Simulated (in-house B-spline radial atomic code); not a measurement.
**Th⁵⁺: excited configurations**

Wanted: excitation energies of Th⁵⁺ as differences of total energies (ΔSCF).

Program: in-house B-spline radial atomic code version 1. Level of theory: Dirac-Hartree-Fock, average of configuration, Fermi nucleus, basis-set limit. These are calculated values, not measurements, unless marked.

## Step 1: The system

```
element       : thorium (Z = 90)
charge        : +5
electrons     : 85
configuration : [Xe] 4f14 5d10 6s2 6p5
Hamiltonian   : Dirac-Coulomb
nucleus       : Fermi, rms radius 5.785 fm
```

Outer shells as boxes (Hund's rule):

[Xe] 4f14 5d10 6s2 6p5
```
[Xe] core
4f [↑↓][↑↓][↑↓][↑↓][↑↓][↑↓][↑↓]
5d [↑↓][↑↓][↑↓][↑↓][↑↓]
6s [↑↓]
6p [↑↓][↑↓][↑ ]
```

The boxes draw the filling by Hund's rule, which heavy ions in jj coupling don't follow; these runs average over all states of the configuration.

Input settings:

```ini
Z = 90
electrons = 85.0
configuration = [Xe] 4f14 5d10 6s2 6p5
hamiltonian = dirac
method = hf
spin_polarised = False
nucleus = fermi
rms_radius = 5.7848
mass_number = 232
atomic_mass = 232.038053606
speed_of_light = 137.035999084
```

The reference is known from an earlier run: -26506.043799 hartree in all. Up to eight levels, counted from the top:

```
orbital  occupation  energy (eV)  <r> (bohr)
  5s1/2           2      -361.68      0.7018
  5p1/2           2      -298.54      0.7333
  5p3/2           4      -251.03      0.8080
  5d3/2           4      -154.89      0.9100
  5d5/2           6      -147.72      0.9375
  6s1/2           2      -100.04       1.521
  6p1/2     1.66667      -79.602       1.656
  6p3/2     3.33333      -70.165       1.821
```

## Step 2: [Kr] 4d10 4f14 5s2 5p5 5d9 6s2 6p5 6g1 7s1

Settings: those of step 1 with these lines changed.

```diff
@@ -2,3 +2,3 @@
 electrons = 85.0
-configuration = [Xe] 4f14 5d10 6s2 6p5
+configuration = [Kr] 4d10 4f14 5s2 5p5 5d9 6s2 6p5 6g1 7s1
 hamiltonian = dirac
```

From the run's result record (rounded, not every field):

```text
{
  "status": "converged",
  "iterations": 13,
  "energy [hartree]": {"total": -26492.6473083, "kinetic": 32022.8631502, "nuclear": -67741.0160528, "coulomb": 9667.82911973, "exact_exchange": -442.323525444},
  "breit [hartree]": {"gaunt": 38.76291, "retardation": -4.093743, "frequency_dependence": -0.8994683},
  "qed [hartree]": {"self_energy": 30.83132, "uehling": -7.433755, "wichmann_kroll": 0.3858438},
  "recoil [hartree]": 0.03606313,
  "total_with_corrections [hartree]": -26435.0581301,
  "orbitals [hartree, bohr; first row names the columns]": [
    ["name", "occ", "eps", "<r>"],
    ["1s1/2", 2.0, -4061.6244, 0.014104],
    ["2s1/2", 2.0, -761.7134, 0.058445],
    ["2p1/2", 2.0, -733.0636, 0.047526],
    ["2p3/2", 4.0, -606.74675, 0.057441],
    ["3s1/2", 2.0, -196.22262, 0.15191],
    ["3p1/2", 2.0, -183.24774, 0.14306],
    ["3p3/2", 4.0, -154.0013, 0.16086],
    ["3d3/2", 4.0, -133.42561, 0.13913],
    ["3d5/2", 6.0, -127.4718, 0.14442],
    ["4s1/2", 2.0, -53.251127, 0.33118],
    ["4p1/2", 2.0, -47.399161, 0.33055],
    ["4p3/2", 4.0, -39.759112, 0.36513],
    ["4d3/2", 4.0, -30.370328, 0.36307],
    ["4d5/2", 6.0, -28.946076, 0.37377],
    ["4f5/2", 6.0, -16.583255, 0.3658],
    ["4f7/2", 8.0, -16.224687, 0.37114],
    ["5s1/2", 2.0, -14.347204, 0.69514],
    ["5p1/2", 1.6667, -11.480196, 0.69715],
    ["5p3/2", 3.3333, -9.7739746, 0.76573],
    ["5d3/2", 3.6, -6.6804151, 0.88777],
    ["5d5/2", 5.4, -6.4013435, 0.91243],
    ["6s1/2", 2.0, -4.3641029, 1.4456],
    ["6p1/2", 1.6667, -4.1350508, 1.5849],
    ["6p3/2", 3.3333, -3.6407284, 1.7339],
    ["6g7/2", 0.44444, -0.5311396, 6.5941],
    ["6g9/2", 0.55556, -0.5315426, 6.5878],
    ["7s1/2", 1.0, -1.7690514, 2.8187]
  ],
  "sum_r [bohr^k]": {"-1": 752.8018, "1": 48.71852, "2": 96.79758},
  "energy_minus_base [hartree]": 13.3964911,
  "energy_minus_base_with_corrections [hartree]": 13.3826744
}
```

It took 4.2 s on 1 thread, shared host.

energy_minus_base is the energy less that of the reference run.

## Step 3: Configuration [Kr] 4d9 4f13 5s2 5p6 5d10 6s2 6p5 7d1 8p1

Settings: those of step 2 with these lines changed.

```diff
@@ -2,3 +2,3 @@
 electrons = 85.0
-configuration = [Kr] 4d10 4f14 5s2 5p5 5d9 6s2 6p5 6g1 7s1
+configuration = [Kr] 4d9 4f13 5s2 5p6 5d10 6s2 6p5 7d1 8p1
 hamiltonian = dirac
```

Main fields:

```text
{
  "status": "converged",
  "iterations": 9,
  "energy [hartree]": {"total": -26464.222069, "kinetic": 31999.3355534, "nuclear": -67595.5576079, "coulomb": 9569.96586919, "exact_exchange": -437.965883742},
  "breit [hartree]": {"gaunt": 38.7629, "retardation": -4.095129, "frequency_dependence": -0.9018111},
  "qed [hartree]": {"self_energy": 30.84194, "uehling": -7.435334, "wichmann_kroll": 0.3859328},
  "recoil [hartree]": 0.03608937,
  "total_with_corrections [hartree]": -26406.6274727,
  "orbitals [hartree, bohr; first row names the columns]": [
    ["name", "occ", "eps", "<r>"],
    ["1s1/2", 2.0, -4063.2985, 0.014104],
    ["2s1/2", 2.0, -763.49516, 0.058446],
    ["2p1/2", 2.0, -734.83137, 0.047527],
    ["2p3/2", 4.0, -608.52797, 0.057441],
    ["3s1/2", 2.0, -197.97732, 0.15187],
    ["3p1/2", 2.0, -185.00869, 0.143],
    ["3p3/2", 4.0, -155.7423, 0.16076],
    ["3d3/2", 4.0, -135.1681, 0.13918],
    ["3d5/2", 6.0, -129.21116, 0.14448],
    ["4s1/2", 2.0, -54.555764, 0.32956],
    ["4p1/2", 2.0, -48.673907, 0.32835],
    ["4p3/2", 4.0, -40.926106, 0.36216],
    ["4d3/2", 3.6, -31.595539, 0.36133],
    ["4d5/2", 5.4, -30.143262, 0.3718],
    ["4f5/2", 5.5714, -17.838026, 0.35897],
    ["4f7/2", 7.4286, -17.467914, 0.36395],
    ["5s1/2", 2.0, -14.964414, 0.68571],
    ["5p1/2", 2.0, -12.582945, 0.71335],
    ["5p3/2", 4.0, -10.703374, 0.78287],
    ["5d3/2", 4.0, -7.0238318, 0.86457],
    ["5d5/2", 6.0, -6.7264587, 0.88884],
    ["6s1/2", 2.0, -4.4938665, 1.4268],
    ["6p1/2", 1.6667, -3.6640911, 1.5323],
    ["6p3/2", 3.3333, -3.240249, 1.6729],
    ["7d3/2", 0.4, -1.0726352, 4.0005],
    ["7d5/2", 0.6, -1.0551961, 4.0656],
    ["8p1/2", 0.33333, -0.86430997, 5.1749],
    ["8p3/2", 0.66667, -0.81813664, 5.4699]
  ],
  "sum_r [bohr^k]": {"-1": 751.1856, "1": 49.01879, "2": 87.90473},
  "energy_minus_base [hartree]": 41.8217303,
  "energy_minus_base_with_corrections [hartree]": 41.8133318
}
```

Wall time 3.2 s (1 thread, shared host).

## Step 4: [Kr] 4d10 4f14 5s2 5p5 5d9 6s2 6p5 6f1 7d1

Settings: those of step 3 with these lines changed.

```diff
@@ -2,3 +2,3 @@
 electrons = 85.0
-configuration = [Kr] 4d9 4f13 5s2 5p6 5d10 6s2 6p5 7d1 8p1
+configuration = [Kr] 4d10 4f14 5s2 5p5 5d9 6s2 6p5 6f1 7d1
 hamiltonian = dirac
```

Main fields:

```text
{
  "status": "converged",
  "iterations": 13,
  "energy [hartree]": {"total": -26492.4804001, "kinetic": 32022.2045294, "nuclear": -67743.6301014, "coulomb": 9671.27157452, "exact_exchange": -442.32640271},
  "breit [hartree]": {"gaunt": 38.76152, "retardation": -4.09362, "frequency_dependence": -0.8995118},
  "qed [hartree]": {"self_energy": 30.82921, "uehling": -7.433241, "wichmann_kroll": 0.3858185},
  "recoil [hartree]": 0.03606429,
  "total_with_corrections [hartree]": -26434.8941638,
  "orbitals [hartree, bohr; first row names the columns]": [
    ["name", "occ", "eps", "<r>"],
    ["1s1/2", 2.0, -4061.5868, 0.014104],
    ["2s1/2", 2.0, -761.67018, 0.058445],
    ["2p1/2", 2.0, -733.02199, 0.047526],
    ["2p3/2", 4.0, -606.70443, 0.057441],
    ["3s1/2", 2.0, -196.17712, 0.15191],
    ["3p1/2", 2.0, -183.20333, 0.14306],
    ["3p3/2", 4.0, -153.957, 0.16086],
    ["3d3/2", 4.0, -133.38162, 0.13913],
    ["3d5/2", 6.0, -127.4278, 0.14443],
    ["4s1/2", 2.0, -53.206945, 0.3312],
    ["4p1/2", 2.0, -47.356484, 0.33056],
    ["4p3/2", 4.0, -39.716783, 0.36514],
    ["4d3/2", 4.0, -30.328485, 0.36308],
    ["4d5/2", 6.0, -28.904332, 0.37378],
    ["4f5/2", 6.0, -16.541538, 0.36582],
    ["4f7/2", 8.0, -16.183039, 0.37116],
    ["5s1/2", 2.0, -14.30559, 0.6954],
    ["5p1/2", 1.6667, -11.440798, 0.69706],
    ["5p3/2", 3.3333, -9.7314903, 0.76518],
    ["5d3/2", 3.6, -6.6450738, 0.8879],
    ["5d5/2", 5.4, -6.3662343, 0.91257],
    ["6s1/2", 2.0, -4.324672, 1.4476],
    ["6p1/2", 1.6667, -4.1038087, 1.5832],
    ["6p3/2", 3.3333, -3.6126533, 1.7285],
    ["6f5/2", 0.42857, -1.0814748, 3.3395],
    ["6f7/2", 0.57143, -1.0766379, 3.3571],
    ["7d3/2", 0.4, -1.011939, 4.138],
    ["7d5/2", 0.6, -0.99645607, 4.2076]
  ],
  "sum_r [bohr^k]": {"-1": 752.8308, "1": 46.82216, "2": 69.81719},
  "energy_minus_base [hartree]": 13.5633992,
  "energy_minus_base_with_corrections [hartree]": 13.5466407
}
```

Run time: 3.9 s. Hardware: 1 thread, shared host.

## Step 5: Configuration [Xe] 4f13 5d9 6s2 6p5 6f1 7f1

Settings: those of step 4 with these lines changed.

```diff
@@ -2,3 +2,3 @@
 electrons = 85.0
-configuration = [Kr] 4d10 4f14 5s2 5p5 5d9 6s2 6p5 6f1 7d1
+configuration = [Xe] 4f13 5d9 6s2 6p5 6f1 7f1
 hamiltonian = dirac
```

Main fields:

```text
{
  "status": "converged",
  "iterations": 34,
  "energy [hartree]": {"total": -26487.0787857, "kinetic": 32021.2553542, "nuclear": -67693.1935674, "coulomb": 9625.81156867, "exact_exchange": -440.952141171},
  "breit [hartree]": {"gaunt": 38.79466, "retardation": -4.099374, "frequency_dependence": -0.9013272},
  "qed [hartree]": {"self_energy": 30.83707, "uehling": -7.434227, "wichmann_kroll": 0.3858753},
  "recoil [hartree]": 0.03607178,
  "total_with_corrections [hartree]": -26429.4600331,
  "orbitals [hartree, bohr; first row names the columns]": [
    ["name", "occ", "eps", "<r>"],
    ["1s1/2", 2.0, -4062.1869, 0.014104],
    ["2s1/2", 2.0, -762.39547, 0.058449],
    ["2p1/2", 2.0, -733.72419, 0.04753],
    ["2p3/2", 4.0, -607.43052, 0.057446],
    ["3s1/2", 2.0, -197.01221, 0.15191],
    ["3p1/2", 2.0, -184.03362, 0.14304],
    ["3p3/2", 4.0, -154.78696, 0.16083],
    ["3d3/2", 4.0, -134.19494, 0.13911],
    ["3d5/2", 6.0, -128.24392, 0.1444],
    ["4s1/2", 2.0, -53.860399, 0.33037],
    ["4p1/2", 2.0, -48.005365, 0.32929],
    ["4p3/2", 4.0, -40.309211, 0.36337],
    ["4d3/2", 4.0, -30.893614, 0.36145],
    ["4d5/2", 6.0, -29.454018, 0.37197],
    ["5s1/2", 2.0, -14.641298, 0.69101],
    ["5p1/2", 2.0, -12.267741, 0.71974],
    ["5p3/2", 4.0, -10.433739, 0.79047],
    ["4f5/2", 5.5714, -17.166803, 0.36227],
    ["4f7/2", 7.4286, -16.801931, 0.36742],
    ["5d3/2", 3.6, -6.832352, 0.87756],
    ["5d5/2", 5.4, -6.5464985, 0.90218],
    ["6s1/2", 2.0, -4.4069209, 1.4392],
    ["6p1/2", 1.6667, -3.5852967, 1.5476],
    ["6p3/2", 3.3333, -3.1695748, 1.69],
    ["6f5/2", 0.42857, -1.087599, 2.9619],
    ["6f7/2", 0.57143, -1.0825478, 2.977],
    ["7f5/2", 0.42857, -0.73776397, 6.0517],
    ["7f7/2", 0.57143, -0.73572369, 6.0757]
  ],
  "sum_r [bohr^k]": {"-1": 752.2704, "1": 48.46548, "2": 87.13057},
  "energy_minus_base [hartree]": 18.9650137,
  "energy_minus_base_with_corrections [hartree]": 18.9807713
}
```

It took 8 s on 1 thread, shared host.

## Step 6: All configurations in order

| net move | configuration | energy above the reference (eV) | with Breit, QED, recoil (eV) | largest <r> (bohr) |
| --- | --- | --- | --- | --- |
| 5d, 5p → 6g, 7s | [Kr] 4d10 4f14 5s2 5p5 5d9 6s2 6p5 6g1 7s1 | 364.54 | 364.16 | 6.59 |
| 5d, 5p → 6f, 7d | [Kr] 4d10 4f14 5s2 5p5 5d9 6s2 6p5 6f1 7d1 | 369.08 | 368.62 | 4.21 |
| 4f, 5d → 6f, 7f | [Xe] 4f13 5d9 6s2 6p5 6f1 7f1 | 516.06 | 516.49 | 6.08 |
| 4d, 4f → 7d, 8p | [Kr] 4d9 4f13 5s2 5p6 5d10 6s2 6p5 7d1 8p1 | 1138.03 | 1137.80 | 5.47 |

The lowest of them is 5d, 5p → 6g, 7s at 364.54 eV and the highest 4d, 4f → 7d, 8p at 1138.03 eV. 4 of them lie more than 2 % above the ionisation threshold that Koopmans' theorem gives (70.165 eV), where such states can decay by emitting an electron. Two partly filled shells share a symmetry and can mix in the average, which may lower the energy, for: 5d, 5p → 6g, 7s; 5d, 5p → 6f, 7d; 4f, 5d → 6f, 7f; 4d, 4f → 7d, 8p. These are averages over configurations, without correlation, not spectroscopic levels.
